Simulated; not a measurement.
**CoSn: one candidate structure**

Where does CoSn go from the start given, structure listed in a database for this formula (P6/mmm, No. 191)?

Computed with an electronic-structure code (DFT PBE, scalar-relativistic, plane waves, PAW, unless a step's input says otherwise).

## Step 1: Starting point

It takes space group P6/mmm (No. 191, hexagonal). Conventional cell: a = 5.246 Å, b = 5.246 Å, c = 4.188 Å, α = 90.00°, β = 90.00°, γ = 120.00°. Co (site symmetry mmm) has 6 Sn at 2.58 to 2.62 Å and 4 Co at 2.62 Å as nearest neighbours. Sn (site symmetry -6m2) is surrounded by 6 Co at 2.58 Å. Around Sn (site symmetry 6/mmm) lie 6 Co at 2.62 Å.

Structure file:

```cif
data_structure
_symmetry_space_group_name_H-M 'P6/mmm'
_symmetry_Int_Tables_number 191
_cell_length_a 5.2460
_cell_length_b 5.2460
_cell_length_c 4.1876
_cell_angle_alpha 90.000
_cell_angle_beta 90.000
_cell_angle_gamma 120.000
_cell_volume 99.81
loop_
_atom_site_label
_atom_site_type_symbol
_atom_site_symmetry_multiplicity
_atom_site_Wyckoff_symbol
_atom_site_fract_x
_atom_site_fract_y
_atom_site_fract_z
_atom_site_occupancy
Co1 Co 3 f 0.00000 0.50000 0.00000 1
Sn1 Sn 2 d 0.66667 0.33333 0.50000 1
Sn2 Sn 1 a 0.00000 0.00000 0.00000 1
```

## Step 2: Probe: one point at the start

The input, input.yaml:

```yaml
crystal:
  lattice:
    - [5.2460399276, 0.0, 0.0]
    - [-2.6230199638, 4.5432038466, 0.0]
    - [0.0, 0.0, 4.1875903]
  atoms:
    - { symbol: Co, position: [0.0, 0.5, 0.0], spin: 3.0 }
    - { symbol: Co, position: [0.5, 0.5, 0.0], spin: 3.0 }
    - { symbol: Co, position: [0.5, 0.0, 0.0], spin: 3.0 }
    - { symbol: Sn, position: [0.66666667, 0.33333333, 0.5] }
    - { symbol: Sn, position: [0.33333333, 0.66666667, 0.5] }
    - { symbol: Sn, position: [0.0, 0.0, 0.0] }
basis:
  ecutwfc: 420
kpoints:
  mp_grid: { grid: [6, 6, 4] }
hamiltonian:
  xc: pbe
scf:
  occupations: { method: gaussian, width: 0.1 }
  lower_state_search: "off"
output:
  forces: true
  stress: true
  eigenvalues: true
  populations: true
magnetization:
  spin_polarized: true
```

Started as:

```bash
> dft run input.yaml --threads 1 --pin off --max-ram 2560MiB --backend cpu --events-out ev --progress --plain --runs-dir out
```

Output, shortened:

```text
[...]
SCF converged after 16 iterations
Magnetization: 0.0000 μB (46.5000 up, 46.5000 down)
Absolute magnetization: 0.0000 μB (∫|ρ↑−ρ↓|, with the PAW one-centre terms)
Spin contamination: 0.0000 ħ² per cell (⟨S²⟩ above its minimum at these occupations)
Per-site moments (μB) at R_I (Å): [(7.733171801432704e-7, 1.0659266089251704), (7.733171805646564e-7, 1.0659266089251704), (7.733171803428435e-7, 1.0659266089251704), (1.712524448855147e-7, 1.0659266089251704), (1.712524448398173e-7, 1.0659266089251704), (1.3042415535086139e-6, 1.0819957350711824)]
Free energy (F): -33451.572516 eV
[...]
E sigma→0 (E₀):  -33451.564550 eV
Entropy (-TS):   -0.015931 eV (-2.655 meV/atom)
Fermi energy:    15.273667 eV
[...]
--- Forces (eV/Å), atoms counted from 1 ---
  atom   1  Co     0.00000000    -0.00000000     0.00000000
  atom   2  Co     0.00000000    -0.00000000     0.00000000
  atom   3  Co    -0.00000000     0.00000000     0.00000000
  atom   4  Sn    -0.00000000     0.00000000    -0.00000000
  atom   5  Sn    -0.00000000    -0.00000000     0.00000000
  atom   6  Sn    -0.00000000    -0.00000000     0.00000000
[...]
--- Stress (GPa, compression-positive) ---
        4.199310      -0.000000      -0.000000
        0.000000       4.199310       0.000000
       -0.000000       0.000000       3.772678
  P = ⅓ Tr σ = 4.0571 GPa (40.571 kbar)
--- Band table (eV; the first three rows and the last of 42) ---
[...]
--- Löwdin populations: 6 sites ---
  site symbol       q [e]    m [muB]
     0     Co     16.6702     0.0000
     1     Co     16.6702     0.0000
     2     Co     16.6702     0.0000
     3     Sn     14.1451     0.0000
     4     Sn     14.1451     0.0000
     5     Sn     14.1141     0.0000
  spilling = 0.006290 (of n_electrons = 93.000000)
```

Wall time 14 s (1 thread of Intel Xeon 6975P-C (Granite Rapids), shared host); peak memory 0.54 GiB.

Per atom:

| atom | Löwdin electrons |
| --- | --- |
| Co1 | 16.67 |
| Co2 | 16.67 |
| Co3 | 16.67 |
| Sn4 | 14.15 |
| Sn5 | 14.15 |
| Sn6 | 14.11 |

The Löwdin counts miss 0.58 of the 93 electrons, which the atomic orbitals do not span, so they are no charges.

From the probe: pressure 4.1 GPa, largest force 0.00 eV/Å, gap on this mesh none (metal). With stress or forces this large, a rough relaxation on a coarse mesh goes ahead of the careful one.

## Step 3: A loose first relaxation

The input, input.yaml:

```yaml
crystal:
  lattice:
    - [5.2460399276, 0.0, 0.0]
    - [-2.6230199638, 4.5432038466, 0.0]
    - [0.0, 0.0, 4.1875903]
  atoms:
    - { symbol: Co, position: [0.0, 0.5, 0.0] }
    - { symbol: Co, position: [0.5, 0.5, 0.0] }
    - { symbol: Co, position: [0.5, 0.0, 0.0] }
    - { symbol: Sn, position: [0.66666667, 0.33333333, 0.5] }
    - { symbol: Sn, position: [0.33333333, 0.66666667, 0.5] }
    - { symbol: Sn, position: [0.0, 0.0, 0.0] }
basis:
  ecutwfc: 420
kpoints:
  mp_grid: { grid: [6, 6, 4] }
hamiltonian:
  xc: pbe
scf:
  occupations: { method: gaussian, width: 0.1 }
  lower_state_search: "off"
output:
  forces: true
  stress: true
  eigenvalues: true
relax:
  adjacent_minimum: "off"
  f_tol: 0.04
  max_steps: 70
  cell: { stress_tol: 0.4 }
```

Started as:

```bash
> dft run input.yaml --threads 1 --pin off --max-ram 2560MiB --backend cpu --events-out ev --progress --plain --runs-dir out
```

Output:

```text
Warning: RAYON_NUM_THREADS=1 ignored (pool sized by the plan → 1); use --threads N
Engine: dft, x86_64-unknown-linux-gnu
Pseudopotentials: kind: paw
Pseudopotential: Co, paw, valence charge 17, recommended cutoff 420 eV (normal), Co.paw
Pseudopotential: Sn, paw, valence charge 14, recommended cutoff 420 eV (normal), Sn.paw
Functional definition: PBE
  parameter kappa = 0.804
  parameter beta = 0.06672455060314922
  exchange = pbe_x(kappa = kappa, mu = beta*pi^2/3)
  correlation = pbe_c(beta = beta)
Crystal: 6 atoms, lattice volume = 99.806 Å³
Basis set: ecut = 420 eV, 1939 PW (Γ), exchange–correlation on 72×72×60 points (8 copies of the dense FFT grid, shifted against one another)
Bands: 56, of which v1, the nominal top of the filled ones, is band 47 counted from 1 (46 counted from 0)
Symmetry: 24 space group operations
Space group: P6/mmm (ITA 191), of the structure as read, at distance tolerance 4.6e-5 Å
k-points: 21 of 144
Non-local potential: Co, projectors of the file, l = 0: 3, l = 1: 2, l = 2: 3, l = 3: 1
Non-local potential: Sn, projectors of the file, l = 0: 2, l = 1: 2, l = 2: 2, l = 3: 2
PAW form: soft (Blöchl's): semilocal exchange-correlation on the pseudo side does not see the compensation charge
PAW one-centre angular grid: Co, 590 points (default); XC on 64 Gauss nodes
PAW one-centre angular grid: Sn, 590 points (default); XC on 64 Gauss nodes
Initial density: superposition of atomic densities (neutral atoms: chi_scale 0, normalization atom), corrected by the library's trained network
Initial wavefunctions: pseudopotential atomic-orbital guess
Functional: x = pbe(κ = 0.804, μ = 0.2195149727645171), c = pbe(β = 0.06672455060314922)
SCF iter   1: F=—  HF=-33451.584011 eV  |F-HF|=—  |Δ(HF+E_count)|=         —  Δρ=1.00e-2  dr2=8.79e-2  ethr=1.77e-3  ⟨swp⟩=7.1  Hψ=4578  notcnv=0  defer=7
preconditioner: auto → LDOS  [metal: Δε(μ)=0.035 eV  Ē_g=14.294 eV  σ=0.100 eV  W_gap=0.20  n_scr=26 (ndim 8)  ℏωp=30.9 eV  f_vac=0.018  D(μ)=3.20/eV (n_scr^D=26)  β→1.0]
SCF iter   2: F=—  HF=-33451.585684 eV  |F-HF|=—  |Δ(HF+E_count)|=   1.67e-3  Δρ=1.31e-2  dr2=1.07e-1  ethr=9.45e-5  ⟨swp⟩=2.0  Hψ=1773  notcnv=0  defer=52
SCF iter   3: F=—  HF=-33451.575288 eV  |F-HF|=—  |Δ(HF+E_count)|=   1.04e-2  Δρ=5.76e-3  dr2=1.99e-2  ethr=9.45e-5  ⟨swp⟩=2.0  Hψ=1576  notcnv=0  defer=52
SCF iter   4: F=—  HF=-33451.572567 eV  |F-HF|=—  |Δ(HF+E_count)|=   2.72e-3  Δρ=9.17e-4  dr2=5.99e-4  ethr=2.14e-5  ⟨swp⟩=2.0  Hψ=1379  notcnv=0  defer=52
SCF iter   5: F=—  HF=-33451.572512 eV  |F-HF|=—  |Δ(HF+E_count)|=   5.51e-5  Δρ=1.51e-4  dr2=2.04e-5  ethr=6.44e-7  ⟨swp⟩=2.0  Hψ=1429  notcnv=0  defer=52
SCF iter   6: F=—  HF=-33451.572516 eV  |F-HF|=—  |Δ(HF+E_count)|=   3.98e-6  Δρ=7.54e-5  dr2=5.80e-6  ethr=2.20e-8  ⟨swp⟩=2.0  Hψ=1616  notcnv=0  defer=52
SCF iter   7: F=—  HF=-33451.572516 eV  |F-HF|=—  |Δ(HF+E_count)|=   5.37e-8  Δρ=4.17e-5  dr2=1.22e-6  ethr=6.24e-9  ⟨swp⟩=2.0  Hψ=1249  notcnv=0  defer=52
SCF iter   8: F=-33451.572516 eV  HF=-33451.572516 eV  |F-HF|=2.51e-8  |Δ(HF+E_count)|=   1.04e-7  Δρ=5.97e-6  dr2=2.85e-8  ethr=1.08e-10  ⟨swp⟩=8.8  Hψ=5639  notcnv=0
SCF 1 converged in 8 iterations: F = -33451.572516 eV  dr2 = 2.85e-8
relax step   1: F+E_penalty+E_count = -33451.57251583 eV  Δ(F+E_penalty+E_count) = +0.000e0 eV  max|allowed force component| = 5.782e-17 eV/Å  Δτ_max = 0.0000 Å  P = +4.057 GPa  Ω = 99.806 Å³  (8 SCF iters, dr2 threshold 1.00e-7 eV, accepted)
Crystal: 6 atoms, lattice volume = 103.302 Å³
Basis set: ecut = 420 eV, 2025 PW (Γ), exchange–correlation on 72×72×60 points (8 copies of the dense FFT grid, shifted against one another)
Initial density: handed on by an earlier stage of this run
Initial wavefunctions: those handed on with the density
iter 1 solved again at ethr=7.84e-5 eV; its pass at ethr=3.10e-3 eV (dr2=7.29e-2 eV) is discarded
SCF iter   1: F=—  HF=-33451.617667 eV  |F-HF|=—  |Δ(HF+E_count)|=         —  Δρ=6.11e-3  dr2=7.26e-2  ethr=7.84e-5  ⟨swp⟩=1.0  Hψ=5192  notcnv=0
preconditioner: auto → LDOS  [metal: Δε(μ)=0.077 eV  Ē_g=14.130 eV  σ=0.100 eV  W_gap=0.37  n_scr=26 (ndim 8)  ℏωp=30.3 eV  f_vac=0.024  D(μ)=3.02/eV (n_scr^D=20)  β→1.0]
SCF iter   2: F=—  HF=-33451.608950 eV  |F-HF|=—  |Δ(HF+E_count)|=   8.72e-3  Δρ=5.12e-3  dr2=2.76e-2  ethr=7.81e-5  ⟨swp⟩=2.0  Hψ=1767  notcnv=0
SCF iter   3: F=—  HF=-33451.606786 eV  |F-HF|=—  |Δ(HF+E_count)|=   2.16e-3  Δρ=3.17e-3  dr2=7.36e-3  ethr=2.97e-5  ⟨swp⟩=2.0  Hψ=1458  notcnv=0
SCF iter   4: F=—  HF=-33451.606065 eV  |F-HF|=—  |Δ(HF+E_count)|=   7.21e-4  Δρ=5.94e-4  dr2=4.38e-4  ethr=7.91e-6  ⟨swp⟩=1.4  Hψ=1367  notcnv=0
SCF iter   5: F=—  HF=-33451.606025 eV  |F-HF|=—  |Δ(HF+E_count)|=   4.03e-5  Δρ=3.55e-4  dr2=1.12e-4  ethr=4.71e-7  ⟨swp⟩=1.2  Hψ=1148  notcnv=0
SCF iter   6: F=—  HF=-33451.606019 eV  |F-HF|=—  |Δ(HF+E_count)|=   6.31e-6  Δρ=3.51e-5  dr2=1.43e-6  ethr=1.21e-7  ⟨swp⟩=1.9  Hψ=1234  notcnv=0
SCF iter   7: F=-33451.606019 eV  HF=-33451.606019 eV  |F-HF|=2.73e-7  |Δ(HF+E_count)|=   4.59e-7  Δρ=2.24e-5  dr2=3.99e-7  ethr=6.45e-10  ⟨swp⟩=8.0  Hψ=5089  notcnv=0
SCF 2 converged in 7 iterations: F = -33451.606019 eV  dr2 = 3.99e-7
relax step   2: F+E_penalty+E_count = -33451.60601883 eV  Δ(F+E_penalty+E_count) = -3.350e-2 eV  max|allowed force component| = 1.064e-16 eV/Å  Δτ_max = 0.0000 Å  P = -0.623 GPa  Ω = 103.302 Å³  energy of the carried Pulay correction = -2.374e-3 eV  (7 SCF iters, dr2 threshold 6.00e-7 eV, accepted)
Crystal: 6 atoms, lattice volume = 102.823 Å³
Basis set: ecut = 420 eV, 2013 PW (Γ), exchange–correlation on 72×72×60 points (8 copies of the dense FFT grid, shifted against one another)
iter 1 solved again at ethr=1.39e-6 eV; its pass at ethr=3.10e-3 eV (dr2=1.29e-3 eV) is discarded
SCF iter   1: F=—  HF=-33451.607680 eV  |F-HF|=—  |Δ(HF+E_count)|=         —  Δρ=8.37e-4  dr2=1.41e-3  ethr=1.39e-6  ⟨swp⟩=2.0  Hψ=4998  notcnv=0
preconditioner: auto → LDOS  [metal: Δε(μ)=0.060 eV  Ē_g=14.136 eV  σ=0.100 eV  W_gap=0.32  n_scr=26 (ndim 8)  ℏωp=30.4 eV  f_vac=0.021  D(μ)=3.27/eV (n_scr^D=26)  β→1.0]
SCF iter   2: F=—  HF=-33451.607486 eV  |F-HF|=—  |Δ(HF+E_count)|=   1.94e-4  Δρ=4.79e-4  dr2=2.41e-4  ethr=1.39e-6  ⟨swp⟩=2.0  Hψ=1496  notcnv=0
SCF iter   3: F=—  HF=-33451.607429 eV  |F-HF|=—  |Δ(HF+E_count)|=   5.70e-5  Δρ=3.27e-4  dr2=8.40e-5  ethr=2.59e-7  ⟨swp⟩=2.0  Hψ=1559  notcnv=0
SCF iter   4: F=—  HF=-33451.607422 eV  |F-HF|=—  |Δ(HF+E_count)|=   7.17e-6  Δρ=4.10e-5  dr2=3.67e-6  ethr=9.03e-8  ⟨swp⟩=2.0  Hψ=1407  notcnv=0
SCF iter   5: F=—  HF=-33451.607421 eV  |F-HF|=—  |Δ(HF+E_count)|=   7.71e-7  Δρ=3.85e-5  dr2=1.76e-6  ethr=6.45e-10  ⟨swp⟩=6.3  Hψ=5164  notcnv=0
SCF iter   6: F=-33451.607421 eV  HF=-33451.607421 eV  |F-HF|=7.74e-8  |Δ(HF+E_count)|=   1.01e-7  Δρ=1.00e-5  dr2=1.22e-7  ethr=6.45e-10  ⟨swp⟩=3.0  Hψ=3749  notcnv=0
SCF 3 converged in 6 iterations: F = -33451.607421 eV  dr2 = 1.22e-7
relax step   3: F+E_penalty+E_count = -33451.60742082 eV  Δ(F+E_penalty+E_count) = -1.402e-3 eV  max|allowed force component| = 1.295e-16 eV/Å  Δτ_max = 0.0000 Å  P = -0.033 GPa  Ω = 102.823 Å³  energy of the carried Pulay correction = -2.054e-3 eV  (6 SCF iters, dr2 threshold 6.00e-7 eV, accepted)
Initial wavefunctions: pseudopotential atomic-orbital guess (no wavefunctions were taken with the density)
iter 1 solved again at ethr=3.22e-7 eV; its pass at ethr=3.10e-3 eV (dr2=2.99e-4 eV) is discarded
SCF iter   1: F=—  HF=-33451.608298 eV  |F-HF|=—  |Δ(HF+E_count)|=         —  Δρ=4.25e-4  dr2=5.94e-6  ethr=3.22e-7  ⟨swp⟩=3.0  Hψ=7288  notcnv=0
preconditioner: auto → LDOS  [metal: Δε(μ)=0.061 eV  Ē_g=14.138 eV  σ=0.100 eV  W_gap=0.32  n_scr=26 (ndim 8)  ℏωp=30.4 eV  f_vac=0.022  D(μ)=3.26/eV (n_scr^D=26)  β→1.0]
SCF iter   2: F=—  HF=-33451.609487 eV  |F-HF|=—  |Δ(HF+E_count)|=   1.19e-3  Δρ=2.34e-4  dr2=4.95e-5  ethr=6.38e-9  ⟨swp⟩=2.8  Hψ=2254  notcnv=0
SCF iter   3: F=—  HF=-33451.609485 eV  |F-HF|=—  |Δ(HF+E_count)|=   2.63e-6  Δρ=1.60e-4  dr2=1.45e-5  ethr=6.38e-9  ⟨swp⟩=2.1  Hψ=2161  notcnv=0
SCF iter   4: F=—  HF=-33451.609482 eV  |F-HF|=—  |Δ(HF+E_count)|=   2.41e-6  Δρ=1.69e-5  dr2=2.32e-7  ethr=6.38e-9  ⟨swp⟩=2.0  Hψ=2001  notcnv=0
SCF iter   5: F=—  HF=-33451.609482 eV  |F-HF|=—  |Δ(HF+E_count)|=   1.94e-7  Δρ=1.14e-5  dr2=1.37e-7  ethr=2.50e-10  ⟨swp⟩=2.1  Hψ=1768  notcnv=0
SCF iter   6: F=—  HF=-33451.609483 eV  |F-HF|=—  |Δ(HF+E_count)|=   1.83e-7  Δρ=4.06e-6  dr2=1.94e-8  ethr=1.47e-10  ⟨swp⟩=1.0  Hψ=1176  notcnv=0
SCF iter   7: F=-33451.609483 eV  HF=-33451.609483 eV  |F-HF|=5.09e-11  |Δ(HF+E_count)|=   8.96e-9  Δρ=8.27e-7  dr2=7.46e-10  ethr=4.13e-12  ⟨swp⟩=3.8  Hψ=3942  notcnv=0
SCF 4 converged in 7 iterations: F = -33451.609483 eV  dr2 = 7.46e-10
relax step   4: F+E_penalty+E_count = -33451.60948253 eV  Δ(F+E_penalty+E_count) = -2.062e-3 eV  max|allowed force component| = 1.295e-16 eV/Å  Δτ_max = 0.0000 Å  P = -0.024 GPa  Ω = 102.823 Å³  stress off target by 3.60e-2 GPa  SCF on the basis re-selected at this cell (its energy is not comparable with the rows above)  (7 SCF iters)
basis re-selected at this cell: Δ(F+E_penalty+E_count) = -2.062e-3 eV, ΔP = +0.008 GPa vs the last step (what re-selecting the basis moved, of the pressure what is left beyond the Pulay correction that the steps carried, after the strain that the cell walked since its last selection, with what the two solves' SCF thresholds leave and, on support functions, any second-order correction that the steps lacked; it is no measure of the basis error at this ecutwfc). This SCF's stress stands 3.60e-2 GPa from its target on what of the cell is left free (relax.cell.stress_tol is 4.00e-1 GPa) and its largest allowed force component is 1.30e-16 eV/Å (relax.f_tol is 4.00e-2 eV/Å): within both
SCF converged after 7 iterations
Free energy (F): -33451.609483 eV
Harris-Foulkes:  -33451.609483 eV  (|F-HF|=5.09e-11)
Internal energy: -33451.593214 eV  (E = F + TS)
E sigma→0 (E₀):  -33451.601348 eV
Entropy (-TS):   -0.016269 eV (-2.711 meV/atom)
Fermi energy:    14.717903 eV
--- Per-component energies (eV) ---
  E_band       = -995.557918
  E_kinetic    = 1931.053394
  E_local      = -13447.829932  (includes V_loc(G=0)·N_el)
  E_nonlocal   = 1282.156204
  E_hartree    = 6353.188232
  E_xc         = -1623.854661
  E_vxc        = -903.691572  (∫ρ·V_xc dr)
  E_paw        = -16973.190843  (= ΣΔE_a)
  E_vpaw       = -2563.625635  (= ΣTr[D̂ρ^β])
  E_aug_tail   = 0.000258  (compensation charges beyond the density's cutoff)
  E_ewald      = -10973.115866
  E_smearing   = -0.016269  (= −TS)
  E_closure    = -0.000000  (closes the sum)
  Σ components = -33451.609483   (vs F -33451.609483, Δ=0.00e0)
--- Forces (eV/Å), atoms counted from 1 ---
  atom   1  Co     0.00000000     0.00000000     0.00000000
  atom   2  Co     0.00000000     0.00000000     0.00000000
  atom   3  Co     0.00000000     0.00000000     0.00000000
  atom   4  Sn    -0.00000000    -0.00000000    -0.00000000
  atom   5  Sn     0.00000000     0.00000000     0.00000000
  atom   6  Sn     0.00000000     0.00000000     0.00000000
  max |Σ_I F_I| component: 1.26e-29 eV/Å
--- Stress (GPa, compression-positive) ---
       -0.035992       0.000000       0.000000
       -0.000000      -0.035992       0.000000
        0.000000       0.000000      -0.001098
  P = ⅓ Tr σ = -0.0244 GPa (-0.244 kbar)
--- Band table (eV; the first three rows and the last of 21) ---
  k-point 0: bands = ["-79.7441", "-79.7316", "-79.7316", "-43.1243", "-43.1159", "-43.1030", "-43.1030", "-43.0527", "-43.0527", "-42.9904", "-42.9904", "-42.9810", "-6.8619", "-6.8021", "-6.8021", "-6.7616", "-6.7616", "-6.7096", "-6.6995", "-6.6995", "-6.6866", "-6.6866", "-6.6114", "-6.6114", "-6.6104", "-6.6104", "-6.5609", "3.2988", "7.8893", "9.3344", "10.5561", "10.5561", "11.2685", "11.6653", "12.0186", "12.0186", "12.1083", "12.6448", "12.6448", "13.0424", "13.0424", "14.1432", "14.1666", "14.1666", "14.1914", "14.1914", "15.1040", "15.1825", "15.9432", "15.9432", "17.5159", "18.2026", "19.6994", "19.6994", "20.4245", "21.1057"]
  k-point 1: bands = ["-79.7440", "-79.7316", "-79.7316", "-43.1241", "-43.1163", "-43.1030", "-43.1030", "-43.0527", "-43.0527", "-42.9904", "-42.9904", "-42.9810", "-6.8528", "-6.7999", "-6.7999", "-6.7704", "-6.7704", "-6.7208", "-6.7208", "-6.6968", "-6.6759", "-6.6759", "-6.6124", "-6.6124", "-6.5993", "-6.5993", "-6.5568", "3.8325", "7.3160", "9.0966", "10.2555", "11.1359", "11.1359", "11.9260", "12.1155", "12.1155", "12.5882", "12.6399", "12.6399", "13.1250", "13.1250", "14.1169", "14.1470", "14.1470", "14.1688", "14.1688", "15.0465", "15.1043", "15.1293", "15.1293", "16.7742", "17.4677", "18.5425", "18.5425", "19.3117", "19.3117"]
  k-point 2: bands = ["-79.7439", "-79.7316", "-79.7316", "-43.1239", "-43.1166", "-43.1030", "-43.1030", "-43.0527", "-43.0527", "-42.9904", "-42.9904", "-42.9810", "-6.8437", "-6.7975", "-6.7975", "-6.7783", "-6.7783", "-6.7390", "-6.7390", "-6.6840", "-6.6646", "-6.6646", "-6.6149", "-6.6149", "-6.5915", "-6.5915", "-6.5527", "5.0510", "5.7642", "8.9214", "9.9566", "12.1896", "12.1896", "12.3502", "12.3502", "12.5013", "12.5013", "12.6979", "12.7706", "13.2745", "13.2745", "13.6635", "13.6635", "14.0909", "14.1065", "14.1065", "14.2069", "14.2069", "14.4862", "15.1046", "15.8046", "16.1387", "17.6386", "17.6386", "18.6854", "18.6854"]
  k-point 20: bands = ["-79.7378", "-79.7378", "-79.7316", "-43.1098", "-43.1098", "-43.1029", "-43.0745", "-43.0745", "-43.0253", "-43.0182", "-42.9997", "-42.9997", "-6.8878", "-6.8391", "-6.7841", "-6.7841", "-6.7526", "-6.7526", "-6.7318", "-6.6736", "-6.6736", "-6.6040", "-6.5960", "-6.5960", "-6.5909", "-6.5774", "-6.5774", "6.6393", "6.6393", "7.2014", "9.1766", "9.1766", "9.6485", "12.0788", "12.0788", "12.5500", "12.5500", "12.8151", "13.1981", "13.1981", "13.6447", "13.6778", "13.8511", "13.8511", "13.9851", "13.9851", "14.1146", "14.4739", "15.8911", "17.9252", "17.9252", "17.9872", "17.9872", "18.9933", "21.9036", "24.1288"]
--- Relaxed structure (3 steps of the walk, 3 accepted, 1 SCFs on fresh bases) ---
  F+E_penalty+E_count = -33451.60948253 eV   max|allowed force component| = 1.295e-16 eV/Å   (the final SCF, on the basis selected at the relaxed cell)
  cell:  # Å, volume = 102.8226 Å³
    - [5.302022152955251, 0.0, -8.712565750447982e-34]
    - [-2.6510110764776256, 4.59168587588711, 1.6184413507884544e-18]
    - [-6.954704182218323e-34, 1.491759896878868e-18, 4.223522612134789]
  atoms:
    - { symbol: Co, position: [-2.7755575615628914e-17, 0.49999999999999994, -2.407412430484045e-35] }
    - { symbol: Co, position: [0.5, 0.49999999999999994, 0.0] }
    - { symbol: Co, position: [0.5, -1.2791030984196661e-34, -2.1382117680737565e-50] }
    - { symbol: Sn, position: [0.6666666666666666, 0.3333333333333332, 0.49999999999999994] }
    - { symbol: Sn, position: [0.3333333333333332, 0.6666666666666664, 0.49999999999999994] }
    - { symbol: Sn, position: [4.373486544036182e-35, 9.817741848629657e-35, 0.0] }
```

Run time: 19 s. Hardware: 1 thread of Intel Xeon 6975P-C (Granite Rapids), shared host; peak memory 0.48 GiB.

The steps of the relaxation:

| step | E - E(step 1) (eV/cell) | largest force component (eV/Å) | pressure (GPa) | volume (Å³) |
| --- | --- | --- | --- | --- |
| 1 | 0.0000 | 0.0000 | 4.06 | 99.81 |
| 2 | -0.0335 | 0.0000 | -0.62 | 103.30 |
| 3 | -0.0349 | 0.0000 | -0.03 | 102.82 |
| 4 | -0.0370 | 0.0000 | -0.02 | 102.82 |

Step 1 is the start. Step 4 repeats the geometry before it on a plane-wave basis chosen anew for that cell, so its energy need not be comparable with the rows above.

|  | before | after | change |
| --- | --- | --- | --- |
| a (Å) | 5.246 | 5.302 | +1.1 % |
| b (Å) | 5.246 | 5.302 | +1.1 % |
| c (Å) | 4.188 | 4.224 | +0.9 % |
| volume (Å³/atom) | 16.63 | 17.14 | +3.0 % |
| shortest distance (Å) | 2.584 | 2.608 | +0.9 % |
| space group (0.01 Å) | P6/mmm | P6/mmm | same |

Forces and stress were held to the start's 24 operations: a distortion of lower symmetry was not tested.

(Part 1 of 2 ends here.)
